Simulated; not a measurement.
# C₂H₃BFNO: single points with varied inputs

Aim: run C₂H₃BFNO under a spread of inputs, and see what each costs and gives.

Method: the settings change from run to run; program: unnamed code, Gaussian basis.

## (1) The molecule

The geometry comes from an earlier relaxation with PBE0-D4 in a triple-zeta def2 set; it is a stationary point, not always the lowest conformer.

9 atoms, charge 0, spin multiplicity 1.

Atoms are counted from 1 here; the program's logs count them from 0.

Bond lengths: F1–C2 1.377 Å, C2–N3 1.414 Å, C2–H7 1.095 Å, C2–H8 1.095 Å, N3–C4 1.233 Å, C4–B5 1.475 Å, C4–O6 1.464 Å, B5–O6 1.354 Å, B5–H9 1.182 Å. Angles: F1–C2–N3 115.2°, F1–C2–H7 107.7°, F1–C2–H8 107.7°, N3–C2–H7 108.4°, N3–C2–H8 108.4°, H7–C2–H8 109.4°, C2–N3–C4 126.7°, N3–C4–B5 170.5°, N3–C4–O6 134.6°, B5–C4–O6 54.9°, C4–B5–O6 62.2°, C4–B5–H9 160.9°, O6–B5–H9 137.0°, C4–O6–B5 63.0°.

## (2) B2GP-PLYP/def2-SVPD

Set apart from the defaults: multiplicity 3, a grid of angular degree 23.

The input, in.yaml:

```yaml
crystal:
  periodic: [false, false, false]
  atoms:
    - {symbol: F, position_ang: [-1.102839, -1.536409, 0.320608]}
    - {symbol: C, position_ang: [-0.238210, -0.969862, 1.230566]}
    - {symbol: N, position_ang: [0.477881, 0.155273, 0.761300]}
    - {symbol: C, position_ang: [0.400161, 0.663109, -0.359857]}
    - {symbol: B, position_ang: [0.473379, 1.428894, -1.618333]}
    - {symbol: O, position_ang: [-0.371336, 0.372127, -1.569405]}
    - {symbol: H, position_ang: [-0.825060, -0.665949, 2.103084]}
    - {symbol: H, position_ang: [0.482590, -1.737999, 1.527953]}
    - {symbol: H, position_ang: [0.791935, 2.244517, -2.413016]}
basis:
  gaussian: {orbitals: def2-SVPD, final_grid: {core_spheres: 8, valence_spheres: 7, degree: 23}}
magnetization: {spin_polarized: true, initial_magnetization: 2}
hamiltonian: {xc: {name: B2GP-PLYP}}
output: {forces: true}
```

Started as:

```sh
$ dft run in.yaml --threads 4 --pin off --events-out ev --progress --plain --max-ram 10444MiB
```

The program printed, shortened:

```text
Functional definition: B2GP-PLYP
  name "B2GP-PLYP"
  cite "Karton, Tarnopolsky, Lamère, Schatz & Martin, J. Phys. Chem. A 112, 12868 (2008) doi:10.1021/jp801805p"
  cite "Becke, Phys. Rev. A 38, 3098 (1988) doi:10.1103/PhysRevA.38.3098"
  cite "Lee, Yang & Parr, Phys. Rev. B 37, 785 (1988) doi:10.1103/PhysRevB.37.785"
[...]
1478 factors; integrals over basis functions are off by at most 8.1e-4 eV
[...]
mean field -9020.93755566 eV, -331.5133405595 hartree, gradient 6.8e-6 eV, S^2 2.039296; 4 other end points of the search recorded, 0 dependent functions left out
6 core orbitals not correlated: weight in the atoms' cores, before any rotation towards them, 1.000 or more for the frozen orbitals, at most 0.000 for the correlated occupied ones
reference -9020.93768613 eV, -331.5133453540 hartree; 17, 15 occupied and 127, 129 virtual orbitals, 1478 factors
second order -28.34753786 eV of doubles, -0.00000000 eV of singles
[...]
Total energy: -9031.14279976 eV, -331.8883763626 hartree
Atom 0 at    -1.102839    -1.536409     0.320608 Å, force     0.315372     0.445727    -0.114429 eV/Å
Atom 1 at    -0.238210    -0.969862     1.230566 Å, force     0.084590    -0.777932     1.631588 eV/Å
Atom 2 at     0.477881     0.155273     0.761300 Å, force    -0.639083    -0.057577    -1.333185 eV/Å
Atom 3 at     0.400161     0.663109    -0.359857 Å, force     0.860073     0.439097     1.129595 eV/Å
Atom 4 at     0.473379     1.428894    -1.618333 Å, force     0.946813     1.830831    -1.263485 eV/Å
Atom 5 at    -0.371336     0.372127    -1.569405 Å, force    -1.667510    -1.776473    -0.469929 eV/Å
Atom 6 at    -0.825060    -0.665949     2.103084 Å, force    -0.164297    -0.094101     0.064806 eV/Å
Atom 7 at     0.482590    -1.737999     1.527953 Å, force    -0.040167    -0.195766     0.011636 eV/Å
Atom 8 at     0.791935     2.244517    -2.413016 Å, force     0.304208     0.186193     0.343403 eV/Å
Dipole moment:     0.141954     0.003711     0.315400 e Å
```

Wall time 6.5 s (4 threads of AMD EPYC 9R45, shared host); peak memory 0.89 GiB.

Largest force 2.481 eV/Å, dipole 1.66 D, ⟨S²⟩ 2.039.

## (3) MP2/cc-pVTZ-DK

This run has charge +1, multiplicity 2.

in.yaml: that of step 2 with these lines changed.

```diff
@@ -13,5 +13,7 @@
 basis:
-  gaussian: {orbitals: def2-SVPD, final_grid: {core_spheres: 8, valence_spheres: 7, degree: 23}}
-magnetization: {spin_polarized: true, initial_magnetization: 2}
-hamiltonian: {xc: {name: B2GP-PLYP}}
+  gaussian: {orbitals: cc-pVTZ-DK}
+total_charge: 1
+magnetization: {spin_polarized: true, initial_magnetization: 1}
+hamiltonian: {xc: {name: HF}}
+correlation: {method: mp2}
 output: {forces: true}
```

Launched as before.

The program printed, shortened:

```text
Functional definition: HF
  name "HF"
  cite "Fock, Z. Phys. 61, 126 (1930) doi:10.1007/BF01340294"
  parent pbe
[...]
1323 factors; integrals over basis functions are off by at most 9.0e-4 eV
[...]
mean field -9002.91797292 eV, -330.8511331078 hartree, gradient 2.5e-6 eV, S^2 0.863904; 5 other end points of the search recorded, 0 dependent functions left out
6 core orbitals not correlated: weight in the atoms' cores, before any rotation towards them, 1.000 or more for the frozen orbitals, at most 0.000 for the correlated occupied ones
reference -9002.91797292 eV, -330.8511331078 hartree; 16, 15 occupied and 200, 201 virtual orbitals, 1323 factors
second order -28.34082486 eV of doubles, -0.00000000 eV of singles
[...]
Total energy: -9031.25879778 eV, -331.8926392113 hartree
Relativity: scalar
Atom 0 at    -1.102839    -1.536409     0.320608 Å, force     1.030573     1.261608    -0.007464 eV/Å
Atom 1 at    -0.238210    -0.969862     1.230566 Å, force    -1.102354    -2.951153     2.991994 eV/Å
Atom 2 at     0.477881     0.155273     0.761300 Å, force    -1.083353     1.627392    -5.490097 eV/Å
Atom 3 at     0.400161     0.663109    -0.359857 Å, force     0.164283    -1.548679     3.255702 eV/Å
Atom 4 at     0.473379     1.428894    -1.618333 Å, force    -0.022886     1.310300    -2.489780 eV/Å
Atom 5 at    -0.371336     0.372127    -1.569405 Å, force     0.830113     0.145110     1.611873 eV/Å
Atom 6 at    -0.825060    -0.665949     2.103084 Å, force     0.157238     0.011393    -0.217332 eV/Å
Atom 7 at     0.482590    -1.737999     1.527953 Å, force    -0.103904     0.225241    -0.102297 eV/Å
Atom 8 at     0.791935     2.244517    -2.413016 Å, force     0.130291    -0.081212     0.447400 eV/Å
Dipole moment:     0.525362     0.666417    -0.046634 e Å
```

Wall time 9 s (4 threads of AMD EPYC 9R45, shared host); peak memory 0.95 GiB.

Largest force 5.828 eV/Å, ⟨S²⟩ 0.864. The spin excess of 0.11 shows a contaminated determinant.

## (4) HSE06/def2-TZVPP

Options: multiplicity 3, restricted open-shell orbitals.

in.yaml: that of step 3 with these lines changed.

```diff
@@ -13,7 +13,5 @@
 basis:
-  gaussian: {orbitals: cc-pVTZ-DK}
-total_charge: 1
-magnetization: {spin_polarized: true, initial_magnetization: 1}
-hamiltonian: {xc: {name: HF}}
-correlation: {method: mp2}
+  gaussian: {orbitals: def2-TZVPP}
+magnetization: {spin_polarized: false, initial_magnetization: 2}
+hamiltonian: {xc: {name: HSE06}}
 output: {forces: true}
```

The command is unchanged.

The program printed, shortened:

```text
Functional definition: HSE06
  name "HSE06"
  cite "Heyd, Scuseria & Ernzerhof, J. Chem. Phys. 118, 8207 (2003) doi:10.1063/1.1564060"
  cite "Krukau, Vydrov, Izmaylov & Scuseria, J. Chem. Phys. 125, 224106 (2006) doi:10.1063/1.2404663"
  cite "Heyd & Scuseria, J. Chem. Phys. 120, 7274 (2004) doi:10.1063/1.1668634"
  cite "Ernzerhof & Perdew, J. Chem. Phys. 109, 3313 (1998) doi:10.1063/1.476928"
  cite "Perdew, Burke & Ernzerhof, Phys. Rev. Lett. 77, 3865 (1996) doi:10.1103/PhysRevLett.77.3865"
  parent pbe
[...]
  # The whole range is PBE's own exchange, as in plane waves. The composition of these papers is wPBEh.
[...]
1168 factors; their error is unknown
101 factors; integrals over basis functions are off by at most 3.1e-7 eV
[...]
Total energy: -9041.13704781 eV, -332.2556582044 hartree
Atom 0 at    -1.102839    -1.536409     0.320608 Å, force     0.532235     0.579358     0.130687 eV/Å
Atom 1 at    -0.238210    -0.969862     1.230566 Å, force    -0.049779    -0.807832     1.391607 eV/Å
Atom 2 at     0.477881     0.155273     0.761300 Å, force    -0.767797    -0.124543    -1.514668 eV/Å
Atom 3 at     0.400161     0.663109    -0.359857 Å, force     0.703357     0.558792     0.558163 eV/Å
Atom 4 at     0.473379     1.428894    -1.618333 Å, force     0.866185     1.489799    -0.804762 eV/Å
Atom 5 at    -0.371336     0.372127    -1.569405 Å, force    -1.349548    -1.598735    -0.089941 eV/Å
Atom 6 at    -0.825060    -0.665949     2.103084 Å, force    -0.096253    -0.124072    -0.015494 eV/Å
Atom 7 at     0.482590    -1.737999     1.527953 Å, force    -0.109320    -0.113060    -0.009336 eV/Å
Atom 8 at     0.791935     2.244517    -2.413016 Å, force     0.270920     0.140291     0.353744 eV/Å
Dipole moment:     0.125378    -0.017350     0.317431 e Å
```

Run time: 2.7 s. Hardware: 4 threads of AMD EPYC 9R45, shared host; peak memory 0.83 GiB.

Largest force 2.094 eV/Å, dipole 1.64 D.

## (5) CAM-B3LYP/def2-TZVPD

Set apart from the defaults: density fitting with cc-pVTZ-jkfit, D3(BJ) with three-body dispersion.

in.yaml: that of step 4 with these lines changed.

```diff
@@ -13,5 +13,3 @@
 basis:
-  gaussian: {orbitals: def2-TZVPP}
-magnetization: {spin_polarized: false, initial_magnetization: 2}
-hamiltonian: {xc: {name: HSE06}}
-output: {forces: true}
+  gaussian: {orbitals: def2-TZVPD, fitting: {mean_field: cc-pVTZ-jkfit}}
+hamiltonian: {xc: {name: CAM-B3LYP}, dispersion: d3bjatm}
```

Launched as before.

The program printed, shortened:

```text
Functional definition: CAM-B3LYP
  name "CAM-B3LYP"
  cite "Yanai, Tew & Handy, Chem. Phys. Lett. 393, 51 (2004) doi:10.1016/j.cplett.2004.06.011"
  cite "Iikura, Tsuneda, Yanai & Hirao, J. Chem. Phys. 115, 3540 (2001) doi:10.1063/1.1383587"
  cite "Becke, Phys. Rev. A 38, 3098 (1988) doi:10.1103/PhysRevA.38.3098"
  cite "Lee, Yang & Parr, Phys. Rev. B 37, 785 (1988) doi:10.1103/PhysRevB.37.785"
  cite "Vosko, Wilk & Nusair, Can. J. Phys. 58, 1200 (1980) doi:10.1139/p80-159"
[...]
  # Exact exchange under (alpha + beta erf(omega r))/r, Becke's under what is left of 1/r.
[...]
564 factors; integrals over basis functions are off by at most 8.3e-1 eV
564 factors; integrals over basis functions are off by at most 1.4e-3 eV
[...]
mean field -9051.92113642 eV, -332.6519661508 hartree, gradient 4.5e-5 eV, S^2 0.000000; 0 other end points of the search recorded, 0 dependent functions left out
reference -9051.92128083 eV, -332.6519714578 hartree; 22, 22 occupied and 233, 233 virtual orbitals, 564 factors
Total energy: -9052.03662907 eV, -332.6562104274 hartree
```

It took 1.2 s on 4 threads of AMD EPYC 9R45, shared host; peak memory 0.66 GiB.

## (6) PBE0/def2-SVPD

Options: atoms shaken by 0.15 Å, D4 dispersion.

The input, in.yaml:

```yaml
crystal:
  periodic: [false, false, false]
  atoms:
    - {symbol: F, position_ang: [-1.025064, -1.414048, 0.156305]}
    - {symbol: C, position_ang: [-0.320345, -0.984746, 1.177951]}
    - {symbol: N, position_ang: [0.695093, 0.277982, 0.809870]}
    - {symbol: C, position_ang: [0.421382, 0.519252, -0.544076]}
    - {symbol: B, position_ang: [0.483037, 1.303101, -1.700746]}
    - {symbol: O, position_ang: [-0.326853, 0.443784, -1.395932]}
    - {symbol: H, position_ang: [-0.393281, -0.687547, 2.132474]}
    - {symbol: H, position_ang: [0.638406, -1.824216, 1.526098]}
    - {symbol: H, position_ang: [0.879584, 2.318619, -2.356638]}
basis:
  gaussian: {orbitals: def2-SVPD}
hamiltonian: {xc: {name: PBE0}, dispersion: d4}
output: {forces: true}
```

The command is unchanged.

The program printed, shortened:

```text
Functional definition: PBE0
  name "PBE0"
  cite "Adamo & Barone, J. Chem. Phys. 110, 6158 (1999) doi:10.1063/1.478522"
  cite "Perdew, Burke & Ernzerhof, Phys. Rev. Lett. 77, 3865 (1996) doi:10.1103/PhysRevLett.77.3865"
  parent pbe
[...]
1234 factors; their error is unknown
[...]
mean field -9029.34414045 eV, -331.8222768524 hartree, gradient 2.6e-5 eV, S^2 0.000000; 0 other end points of the search recorded, 0 dependent functions left out
[...]
reference -9029.34417667 eV, -331.8222781833 hartree; 22, 22 occupied and 128, 128 virtual orbitals, 1234 factors
Total energy: -9029.48498258 eV, -331.8274527051 hartree
Atom 0 at    -1.025064    -1.414048     0.156305 Å, force    -1.627398    -0.172067     0.595141 eV/Å
Atom 1 at    -0.320345    -0.984746     1.177951 Å, force    10.021780    -0.574675    -1.977979 eV/Å
Atom 2 at     0.695093     0.277982     0.809870 Å, force    -4.177433    -2.681140    -6.439472 eV/Å
Atom 3 at     0.421382     0.519252    -0.544076 Å, force    14.683257     1.623571    20.745141 eV/Å
Atom 4 at     0.483037     1.303101    -1.700746 Å, force     7.921349     9.660015    -3.701678 eV/Å
Atom 5 at    -0.326853     0.443784    -1.395932 Å, force   -19.274010    -8.777482   -11.777958 eV/Å
Atom 6 at    -0.393281    -0.687547     2.132474 Å, force    -3.734598     1.047238     3.976633 eV/Å
Atom 7 at     0.638406    -1.824216     1.526098 Å, force    -2.755461     1.605896    -1.645653 eV/Å
Atom 8 at     0.879584     2.318619    -2.356638 Å, force    -1.057487    -1.731356     0.225825 eV/Å
Dipole moment:    -0.151557     0.125305    -0.424758 e Å
```

It took 0.75 s on 4 threads of AMD EPYC 9R45, shared host; peak memory 0.34 GiB.

Largest force 25.468 eV/Å, dipole 2.25 D.

(Part 1 of 2 ends here.)
